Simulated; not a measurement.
# C4N4O4Sn: single points with varied inputs

How do the results and run time of C4N4O4Sn respond when the settings are drawn wide?

Computed with an electronic-structure code, Gaussian basis. Level: the settings change from run to run.

## 1. The geometry

An earlier PBE0-D4 in a triple-zeta def2 set relaxation fixed the geometry. Sn takes a core potential in def2 sets; no spin-orbit term is included.

SMILES `O=C=[N][Sn]([N]=C=O)([N]=C=O)[N]=C=O`, 13 atoms, charge 0, spin multiplicity 1.

Atoms are counted from 1 here; the program's logs count them from 0.

Bond lengths: O1–C2 1.160 Å, C2–N3 1.209 Å, N3–Sn4 1.984 Å, Sn4–N5 1.974 Å, Sn4–N8 1.976 Å, Sn4–N11 1.982 Å, N5–C6 1.208 Å, C6–O7 1.160 Å, N8–C9 1.208 Å, C9–O10 1.160 Å, N11–C12 1.209 Å, C12–O13 1.160 Å. Angles: O1–C2–N3 175.9°, C2–N3–Sn4 134.4°, N3–Sn4–N5 110.4°, N3–Sn4–N8 110.9°, N3–Sn4–N11 108.6°, N5–Sn4–N8 105.8°, N5–Sn4–N11 110.1°, N8–Sn4–N11 110.9°, Sn4–N5–C6 135.1°, N5–C6–O7 175.8°, Sn4–N8–C9 134.7°, N8–C9–O10 175.9°, Sn4–N11–C12 133.6°, N11–C12–O13 175.8°.

## 2. RPA/STO-3G

Set apart from the defaults: atoms shaken by 0.15 Å.

The input, in.yaml:

```yaml
crystal:
  periodic: [false, false, false]
  atoms:
    - {symbol: O, position_ang: [-1.755631, -0.900130, 3.308404]}
    - {symbol: C, position_ang: [-1.592948, -0.322799, 2.162836]}
    - {symbol: N, position_ang: [-1.427456, -0.101156, 1.166194]}
    - {symbol: Sn, position_ang: [0.184813, 0.462734, 0.140136]}
    - {symbol: N, position_ang: [1.040702, 2.015822, 0.049059]}
    - {symbol: C, position_ang: [0.513983, 3.342059, -0.087142]}
    - {symbol: O, position_ang: [0.281044, 4.168805, -0.422208]}
    - {symbol: N, position_ang: [1.565051, -0.820377, 0.768966]}
    - {symbol: C, position_ang: [2.194655, -2.260447, 0.403171]}
    - {symbol: O, position_ang: [2.577917, -2.978705, -0.025980]}
    - {symbol: N, position_ang: [-0.078325, -0.310052, -1.580900]}
    - {symbol: C, position_ang: [-1.526112, -0.746014, -2.279688]}
    - {symbol: O, position_ang: [-2.137944, -0.939137, -3.363935]}
basis:
  gaussian: {orbitals: STO-3G}
hamiltonian: {xc: {name: HF}}
correlation: {method: rpa}
```

On the command line:

```
$ dft run in.yaml --threads 4 --pin off --events-out ev --progress --plain --max-ram 46080MiB --backend cpu
```

Log:

```text
Functional definition: HF
  name "HF"
  cite "Fock, Z. Phys. 61, 126 (1930) doi:10.1007/BF01340294"
  parent pbe
  exchange = exact_x
  correlation = 0
1231 factors; integrals over basis functions are off by at most 3.4e-5 eV
mean field evaluation 1: about -180184.4086 eV, gradient 7.2e1 eV
mean field evaluation 2: about -180184.6730 eV, gradient 7.2e1 eV
mean field evaluation 4: about -180200.3710 eV, gradient 1.0e1 eV
mean field evaluation 8: about -180200.8465 eV, gradient 4.6e-1 eV
mean field evaluation 16: about -180177.9482 eV, gradient 1.9e1 eV
mean field -180200.85190289 eV, -6622.2591629067 hartree, gradient 2.6e-6 eV, S^2 0.000000; 0 other end points of the search recorded, 0 dependent functions left out; unrestricted orbitals would lower it
mean field evaluation 32: about -180201.7549 eV, gradient 1.9e0 eV
30 core orbitals not correlated: weight in the atoms' cores, before any rotation towards them, 1.000 or more for the frozen orbitals, at most 0.000 for the correlated occupied ones
reference -180200.85190289 eV, -6622.2591629067 hartree; 37, 37 occupied and 20, 20 virtual orbitals, 1231 factors
Total energy: -180220.00973226 eV, -6622.9632001507 hartree
```

Wall time 3.7 s (4 threads of AMD EPYC 7R13, shared host).

## 3. r2SCAN50/def2-TZVPD

Set apart from the defaults: multiplicity 3, D4 dispersion.

The input, in.yaml:

```yaml
crystal:
  periodic: [false, false, false]
  atoms:
    - {symbol: O, position_ang: [-1.841352, -0.876553, 3.361765]}
    - {symbol: C, position_ang: [-1.580301, -0.543661, 2.281751]}
    - {symbol: N, position_ang: [-1.392667, -0.193855, 1.140186]}
    - {symbol: Sn, position_ang: [0.222458, 0.152539, 0.041473]}
    - {symbol: N, position_ang: [0.814087, 2.023167, 0.255832]}
    - {symbol: C, position_ang: [0.418606, 3.095045, -0.135642]}
    - {symbol: O, position_ang: [0.103261, 4.160063, -0.470329]}
    - {symbol: N, position_ang: [1.737487, -0.964094, 0.644280]}
    - {symbol: C, position_ang: [2.242922, -1.990643, 0.256945]}
    - {symbol: O, position_ang: [2.781848, -2.970270, -0.051916]}
    - {symbol: N, position_ang: [-0.213719, -0.210594, -1.857496]}
    - {symbol: C, position_ang: [-1.189124, -0.651042, -2.419944]}
    - {symbol: O, position_ang: [-2.083006, -1.064803, -3.032008]}
basis:
  gaussian: {orbitals: def2-TZVPD}
magnetization: {spin_polarized: true, initial_magnetization: 2}
hamiltonian: {xc: {name: r2SCAN50}, dispersion: d4}
```

On the command line:

```
$ dft run in.yaml --threads 4 --pin off --events-out ev --progress --plain --max-ram 46080MiB --backend cuda --devices 0, --max-vram 37GiB
```

Log, shortened:

```text
Functional definition: r2SCAN50
  name "r2SCAN50"
  cite "Bursch, Neugebauer, Ehlert & Grimme, J. Chem. Phys. 156, 134105 (2022) doi:10.1063/5.0086040"
  cite "Furness, Kaplan, Ning, Perdew & Sun, J. Phys. Chem. Lett. 11, 8208 (2020) doi:10.1021/acs.jpclett.0c02405"
  cite "Furness, Kaplan, Ning, Perdew & Sun, J. Phys. Chem. Lett. 11, 9248 (2020) doi:10.1021/acs.jpclett.0c03077"
  parent r2scan
[...]
3058 factors; their error is unknown
[...]
mean field -24116.53360792 eV, -886.2662633173 hartree, gradient 6.6e-6 eV, S^2 2.058620; 6 other end points of the search recorded, 0 dependent functions left out
reference -24116.53363519 eV, -886.2662643196 hartree; 54, 52 occupied and 458, 460 virtual orbitals, 3058 factors
Total energy: -24116.70353325 eV, -886.2725079581 hartree
```

It took 8.5 s on 1 × H100 (card shared with other runs) with 4 threads of AMD EPYC 7R13, shared host; peak host memory 1.5 GiB.

⟨S²⟩ 2.059.

## 4. LC-wPBE/STO-3G

Set apart from the defaults: multiplicity 3, the search for lower states set to off.

Edit in.yaml of step 3 so:

```diff
@@ -17,4 +17,5 @@
 basis:
-  gaussian: {orbitals: def2-TZVPD}
+  gaussian: {orbitals: STO-3G}
 magnetization: {spin_polarized: true, initial_magnetization: 2}
-hamiltonian: {xc: {name: r2SCAN50}, dispersion: d4}
+hamiltonian: {xc: {name: LC-wPBE}}
+scf: {lower_state_search: off}
```

On the command line:

```
$ dft run in.yaml --threads 4 --pin off --events-out ev --progress --plain --max-ram 46080MiB --backend cpu
```

Log, shortened:

```text
Functional definition: LC-wPBE
  name "LC-wPBE"
  cite "Vydrov & Scuseria, J. Chem. Phys. 125, 234109 (2006) doi:10.1063/1.2409292"
  cite "Heyd & Scuseria, J. Chem. Phys. 120, 7274 (2004) doi:10.1063/1.1668634"
  cite "Ernzerhof & Perdew, J. Chem. Phys. 109, 3313 (1998) doi:10.1063/1.476928"
  cite "Perdew, Burke & Ernzerhof, Phys. Rev. Lett. 77, 3865 (1996) doi:10.1103/PhysRevLett.77.3865"
  parent pbe
[...]
1233 factors; integrals over basis functions are off by at most 3.1e-5 eV
361 factors; integrals over basis functions are off by at most 1.1e-6 eV
[...]
mean field -180342.55048967 eV, -6627.4664899240 hartree, gradient 3.0e-6 eV, S^2 2.004443; 0 other end points of the search recorded, 0 dependent functions left out
reference -180342.55048967 eV, -6627.4664899242 hartree; 68, 66 occupied and 19, 21 virtual orbitals, 1233 factors
Total energy: -180342.55048967 eV, -6627.4664899242 hartree
Checks for a lower state left out: stability, starts, cluster_reference, orbital_swaps, neighbouring_geometries, increment
```

Run time: 4.5 s. Hardware: 4 threads of AMD EPYC 7R13, shared host.

⟨S²⟩ 2.004.

## 5. B2PLYP/def2-SVPD

Set apart from the defaults: multiplicity 3, coordinates scaled by 1.05, density fitting with def2-universal-jkfit.

The input, in.yaml:

```yaml
crystal:
  periodic: [false, false, false]
  atoms:
    - {symbol: O, position_ang: [-1.933419, -0.920380, 3.529854]}
    - {symbol: C, position_ang: [-1.659316, -0.570844, 2.395838]}
    - {symbol: N, position_ang: [-1.462300, -0.203547, 1.197196]}
    - {symbol: Sn, position_ang: [0.233581, 0.160166, 0.043547]}
    - {symbol: N, position_ang: [0.854791, 2.124326, 0.268624]}
    - {symbol: C, position_ang: [0.439536, 3.249797, -0.142424]}
    - {symbol: O, position_ang: [0.108424, 4.368066, -0.493845]}
    - {symbol: N, position_ang: [1.824361, -1.012299, 0.676494]}
    - {symbol: C, position_ang: [2.355068, -2.090175, 0.269792]}
    - {symbol: O, position_ang: [2.920940, -3.118784, -0.054512]}
    - {symbol: N, position_ang: [-0.224405, -0.221124, -1.950371]}
    - {symbol: C, position_ang: [-1.248580, -0.683594, -2.540941]}
    - {symbol: O, position_ang: [-2.187157, -1.118043, -3.183608]}
basis:
  gaussian: {orbitals: def2-SVPD, fitting: {mean_field: def2-universal-jkfit}}
magnetization: {spin_polarized: true, initial_magnetization: 2}
hamiltonian: {xc: {name: B2PLYP}}
output: {forces: true}
```

On the command line:

```
$ dft run in.yaml --threads 4 --pin off --events-out ev --progress --plain --max-ram 46080MiB --backend cuda --devices 0, --max-vram 37GiB
```

Log, shortened:

```text
Functional definition: B2PLYP
  name "B2PLYP"
  cite "Grimme, J. Chem. Phys. 124, 034108 (2006) doi:10.1063/1.2148954"
  cite "Becke, Phys. Rev. A 38, 3098 (1988) doi:10.1103/PhysRevA.38.3098"
  cite "Lee, Yang & Parr, Phys. Rev. B 37, 785 (1988) doi:10.1103/PhysRevB.37.785"
[...]
1134 factors; integrals over basis functions are off by at most 2.3e-1 eV
[...]
mean field -24068.83944982 eV, -884.5135353354 hartree, gradient 1.8e-6 eV, S^2 2.063595; 4 other end points of the search recorded, 0 dependent functions left out
16 core orbitals not correlated: weight in the atoms' cores, before any rotation towards them, 1.000 or more for the frozen orbitals, at most 0.000 for the correlated occupied ones
reference -24068.83973721 eV, -884.5135458968 hartree; 38, 36 occupied and 230, 232 virtual orbitals, 1134 factors
second order -71.23303800 eV of doubles, -0.00000000 eV of singles
[...]
Atom 3 at     0.233581     0.160166     0.043547 Å, force     2.565583     0.366941    -2.079071 eV/Å
Atom 4 at     0.854791     2.124326     0.268624 Å, force    -0.869722     3.857462    -1.081480 eV/Å
Atom 5 at     0.439536     3.249797    -0.142424 Å, force     0.266893     0.110098     0.144207 eV/Å
Atom 6 at     0.108424     4.368066    -0.493845 Å, force     0.915605    -3.361235     1.035003 eV/Å
Atom 7 at     1.824361    -1.012299     0.676494 Å, force     2.137363    -3.424376    -0.972012 eV/Å
Atom 8 at     2.355068    -2.090175     0.269792 Å, force     0.186148     0.180670     0.269141 eV/Å
Atom 9 at     2.920940    -3.118784    -0.054512 Å, force    -1.736503     2.997721     0.916667 eV/Å
Atom 10 at    -0.224405    -0.221124    -1.950371 Å, force    -3.186129    -1.471739    -2.332227 eV/Å
Atom 11 at    -1.248580    -0.683594    -2.540941 Å, force     0.560622     0.209627    -0.120025 eV/Å
Atom 12 at    -2.187157    -1.118043    -3.183608 Å, force     2.589214     1.210588     1.885887 eV/Å
Dipole moment:    -0.638793    -0.086929     0.983421 e Å
```

Run time: 7 s. Hardware: 1 × H100 (card shared with other runs) with 4 threads of AMD EPYC 7R13, shared host; peak host memory 1.7 GiB.

Largest force 5.087 eV/Å, dipole 5.65 D, ⟨S²⟩ 2.064.

## 6. PBE/STO-3G

Set apart from the defaults: multiplicity 3, atoms shaken by 0.03 Å.

The input, in.yaml:

```yaml
crystal:
  periodic: [false, false, false]
  atoms:
    - {symbol: O, position_ang: [-1.855273, -0.889992, 3.355543]}
    - {symbol: C, position_ang: [-1.598496, -0.549909, 2.269856]}
    - {symbol: N, position_ang: [-1.403426, -0.123195, 1.088035]}
    - {symbol: Sn, position_ang: [0.263165, 0.072662, 0.038275]}
    - {symbol: N, position_ang: [0.816571, 2.037612, 0.268427]}
    - {symbol: C, position_ang: [0.381043, 3.098583, -0.151972]}
    - {symbol: O, position_ang: [0.115471, 4.148912, -0.441660]}
    - {symbol: N, position_ang: [1.731022, -0.960752, 0.658531]}
    - {symbol: C, position_ang: [2.211935, -1.956261, 0.223111]}
    - {symbol: O, position_ang: [2.759824, -2.996172, -0.059214]}
    - {symbol: N, position_ang: [-0.283291, -0.165383, -1.910279]}
    - {symbol: C, position_ang: [-1.215733, -0.687534, -2.416434]}
    - {symbol: O, position_ang: [-2.093114, -1.078674, -3.023190]}
basis:
  gaussian: {orbitals: STO-3G}
magnetization: {spin_polarized: true, initial_magnetization: 2}
hamiltonian: {xc: {name: PBE}}
output: {forces: true}
```

On the command line:

```
$ dft run in.yaml --threads 4 --pin off --events-out ev --progress --plain --max-ram 46080MiB --backend cpu
```

Log, shortened:

```text
Functional definition: PBE
  name "PBE"
  cite "Perdew, Burke & Ernzerhof, Phys. Rev. Lett. 77, 3865 (1996) doi:10.1103/PhysRevLett.77.3865"
  parent pbe
[...]
1228 factors; integrals over basis functions are off by at most 3.2e-5 eV
[...]
mean field -180337.23573200 eV, -6627.2711761824 hartree, gradient 2.8e-6 eV, S^2 2.002236; 10 other end points of the search recorded, 0 dependent functions left out
[...]
reference -180337.23575069 eV, -6627.2711768691 hartree; 68, 66 occupied and 19, 21 virtual orbitals, 1228 factors
Total energy: -180337.23575069 eV, -6627.2711768691 hartree
Atom 0 at    -1.855273    -0.889992     3.355543 Å, force    -1.782680    -3.034006     8.719521 eV/Å
Atom 1 at    -1.598496    -0.549909     2.269856 Å, force     1.259818     2.934996    -7.736901 eV/Å
Atom 2 at    -1.403426    -0.123195     1.088035 Å, force    -1.318723     0.263035     0.492195 eV/Å
Atom 3 at     0.263165     0.072662     0.038275 Å, force    -0.338198     1.645970    -0.773601 eV/Å
Atom 4 at     0.816571     2.037612     0.268427 Å, force     1.201485    -4.354645     1.300239 eV/Å
Atom 5 at     0.381043     3.098583    -0.151972 Å, force     2.652993   -10.891019     2.908993 eV/Å
Atom 6 at     0.115471     4.148912    -0.441660 Å, force    -3.967099    14.788543    -4.253178 eV/Å
Atom 7 at     1.731022    -0.960752     0.658531 Å, force    -1.443890     5.799261     3.176276 eV/Å
Atom 8 at     2.211935    -1.956261     0.223111 Å, force     2.404712    -3.842475    -1.025272 eV/Å
Atom 9 at     2.759824    -2.996172    -0.059214 Å, force     1.683886    -3.469747    -1.310944 eV/Å
Atom 10 at    -0.283291    -0.165383    -1.910279 Å, force     6.950343     3.945945     3.074454 eV/Å
Atom 11 at    -1.215733    -0.687534    -2.416434 Å, force     3.635096     1.430977     2.629983 eV/Å
Atom 12 at    -2.093114    -1.078674    -3.023190 Å, force   -10.937743    -5.216834    -7.201765 eV/Å
Dipole moment:    -0.026168    -0.014732     0.073848 e Å
```

Run time: 18 s. Hardware: 4 threads of AMD EPYC 7R13, shared host.

Largest force 15.891 eV/Å, dipole 0.38 D, ⟨S²⟩ 2.002.

(Part 1 of 2 ends here.)
